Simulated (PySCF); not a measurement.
# BrF (bromine fluoride) at M06-L/cc-pVTZ

Aim: the vertical ionisation energy of BrF (bromine fluoride) at M06-L/cc-pVTZ, from 2 runs. 

The results are computed with PySCF 2.14.0.

4 further runs of the same task are left out: 4 set aside as unsound or not needed.

**The experiment to reproduce.**

NIST CCCBDB quotes, for the gas: dipole moment 1.42 D.

How close the calculation comes is told below.

### Step 1. The structure to begin with

BrF: 2 atoms, total charge 0, spin state singlet. As SMILES, `FBr`. The coordinates come from a PBE0-D4/def2-TZVP relaxation.

Bond lengths: F1–Br2 1.754 Å.

### Step 2. A single-point energy at M06-L/cc-pVTZ

input.py

```python
from pyscf import gto, dft

system = gto.Mole()
system.atom = '''
F    0.000000   0.000000   0.023210
Br   0.000000   0.000000   1.776730
'''
system.basis = 'cc-pvtz'
system.spin = 0
system.max_memory = 1860
system.verbose = 4
system.build()

mf = dft.RKS(system, xc='m06-l')
mf.grids.level = 5
mf.conv_tol = 1e-10
mf.kernel()
if not mf.converged:
    mf = mf.newton().run(mf.mo_coeff, mf.mo_occ)

energy = mf.e_tot
print('Final energy', energy)
```

On the command line:

```sh
OMP_NUM_THREADS=1 python input.py
```

Standard output:

```text
PySCF version 2.14.0

[INPUT] num. atoms = 2
[INPUT] num. electrons = 44
[INPUT] charge = 0
[INPUT] spin (= nelec alpha-beta = 2S) = 0
[INPUT] symmetry False subgroup None
[INPUT] Mole.unit = angstrom
[INPUT] Symbol           X                Y                Z      unit          X                Y                Z       unit  Magmom
[INPUT]  1 F      0.000000000000   0.000000000000   0.023210000000 AA    0.000000000000   0.000000000000   0.043860543351 Bohr   0.0
[INPUT]  2 Br     0.000000000000   0.000000000000   1.776730000000 AA    0.000000000000   0.000000000000   3.357533097298 Bohr   0.0

nuclear repulsion = 95.0606901773576
number of shells = 19
number of NR pGTOs = 153
number of NR cGTOs = 73
basis = cc-pvtz
ecp = {}

******** <class 'pyscf.dft.rks.RKS'> ********
method = RKS
initial guess = minao
damping factor = 0
level_shift factor = 0
DIIS = <class 'pyscf.scf.diis.CDIIS'>
diis_start_cycle = 1
diis_space = 8
diis_damp = 0
SCF conv_tol = 1e-10
SCF conv_tol_grad = None
SCF max_cycles = 50
direct_scf = True
direct_scf_tol = 1e-13
XC library pyscf.dft.libxc version 7.0.0
    S. Lehtola, C. Steigemann, M. J.T. Oliveira, and M. A.L. Marques.,  SoftwareX 7, 1–5 (2018)
XC functionals = m06-l
    Y. Zhao and D. G. Truhlar.,  Theor. Chem. Acc. 120, 215 (2008)
radial grids:
    Treutler-Ahlrichs [JCP 102, 346 (1995); DOI:10.1063/1.469408] (M4) radial grids

becke partition: Becke, JCP 88, 2547 (1988); DOI:10.1063/1.454033
pruning grids: <function nwchem_prune>
grids dens level: 5
symmetrized grids: False
atomic radii adjust function: <function treutler_atomic_radii_adjust>
small_rho_cutoff = 0
Set gradient conv threshold to 1e-05
Initial guess from minao.
tot grids = 88616
init E= -2673.00217011428
  HOMO = -0.277809571926138  LUMO = -0.153902943805264  gap/eV = 3.37167
cycle= 1 E= -2673.85618825148  delta_E= -0.854  |g|= 0.549  |ddm|=  1.3
  HOMO = -0.223128264519983  LUMO = -0.117683018227922  gap/eV = 2.86931
cycle= 2 E= -2673.58814218223  delta_E= 0.268  |g|= 1.32  |ddm|= 0.826
  HOMO = -0.280742901523886  LUMO = -0.151297225228458  gap/eV = 3.52240
cycle= 3 E= -2673.90337992313  delta_E= -0.315  |g|= 0.0942  |ddm|= 0.615
  HOMO = -0.274639241239677  LUMO = -0.141655342147022  gap/eV = 3.61868
cycle= 4 E= -2673.90479356661  delta_E= -0.00141  |g|= 0.0321  |ddm|= 0.0622
  HOMO = -0.277547853486143  LUMO = -0.144124113781318  gap/eV = 3.63064
cycle= 5 E= -2673.904965888  delta_E= -0.000172  |g|= 0.00357  |ddm|= 0.019
  HOMO = -0.276924005133034  LUMO = -0.143593389666554  gap/eV = 3.62811
cycle= 6 E= -2673.90496871523  delta_E= -2.83e-06  |g|= 0.00108  |ddm|= 0.00302
  HOMO = -0.276900860050975  LUMO = -0.143568383852735  gap/eV = 3.62816
cycle= 7 E= -2673.90496898363  delta_E= -2.68e-07  |g|= 0.000306  |ddm|= 0.000841
  HOMO = -0.27693913349212  LUMO = -0.143599106921757  gap/eV = 3.62837
cycle= 8 E= -2673.90496900741  delta_E= -2.38e-08  |g|= 3.4e-05  |ddm|= 0.000261
  HOMO = -0.276930667867945  LUMO = -0.143590574296724  gap/eV = 3.62837
cycle= 9 E= -2673.90496900765  delta_E= -2.44e-10  |g|= 4.46e-06  |ddm|= 3.19e-05
  HOMO = -0.276930085549445  LUMO = -0.143590253274803  gap/eV = 3.62836
cycle= 10 E= -2673.90496900765  delta_E= -9.09e-13  |g|= 3.22e-07  |ddm|= 5.68e-06
  HOMO = -0.276929960714231  LUMO = -0.143590121383422  gap/eV = 3.62836
Extra cycle  E= -2673.90496900766  delta_E= -6.37e-12  |g|= 2.78e-07  |ddm|= 4.82e-07
converged SCF energy = -2673.90496900766
Final energy -2673.9049690076577
```

Wall time 9 s (1 thread of Arm Neoverse V2, shared host); peak memory 0.37 GiB.

### Step 3. The doublet cation at the same level

calc.py

```python
from pyscf import gto, dft

mol = gto.M(
    atom='''
F      0.000000     0.000000     0.043861
Br     0.000000     0.000000     3.357533
''',
    basis='cc-pvtz',
    unit='bohr',
    max_memory=1860,
    verbose=3,
    spin=1,
    charge=1,
)

calc0 = dft.UKS(mol, xc='m06-l')
calc0.conv_tol = 1e-10
calc0.grids.level = 5
calc0.kernel()
if not calc0.converged:
    calc0 = calc0.newton().run(calc0.mo_coeff, calc0.mo_occ)

etot = calc0.e_tot
print('E = %.10f Eh' % etot)
```

On the command line:

```sh
OMP_NUM_THREADS=1 python calc.py
```

Standard output:

```text
WARN: HOMO -0.277809558268804 >= LUMO -0.277809558268805

WARN: HOMO -0.539088747047572 >= LUMO -0.539018442490209

converged SCF energy = -2673.48366102004  <S^2> = 0.75374048  2S+1 = 2.003737
E = -2673.4836610200 Eh
```

It took 18 s on 1 thread of Arm Neoverse V2, shared host; peak memory 0.38 GiB.

### Step 4. What came out

Level: M06-L/cc-pVTZ.

| quantity | value |
| --- | --- |
| singlet BrF: total energy | -2673.90497 Eh |
| singlet BrF: dipole moment | 1.36 D |
| singlet BrF: HOMO energy | -7.54 eV |
| singlet BrF: LUMO energy | -3.91 eV |
| singlet BrF: HOMO–LUMO gap | 3.63 eV |
| doublet cation: total energy | -2673.48366 Eh |
| doublet cation: HOMO energy (highest over α and β) | -16.10 eV |
| doublet cation: LUMO energy (lowest over α and β) | -15.54 eV |
| doublet cation: ⟨S²⟩ | 0.754 |
| vertical ionisation energy (to the doublet cation) | 11.464 eV |

**Reading.** Removing an electron at fixed nuclei costs 11.46 eV (1106 kJ/mol). The negative HOMO energy of the first species, 7.54 eV, lies 3.93 eV below that difference. At M06-L/cc-pVTZ: Experiment gives 1.42 D for the dipole moment (NIST CCCBDB), so the computed value is 0.06 D (4 %) too low.
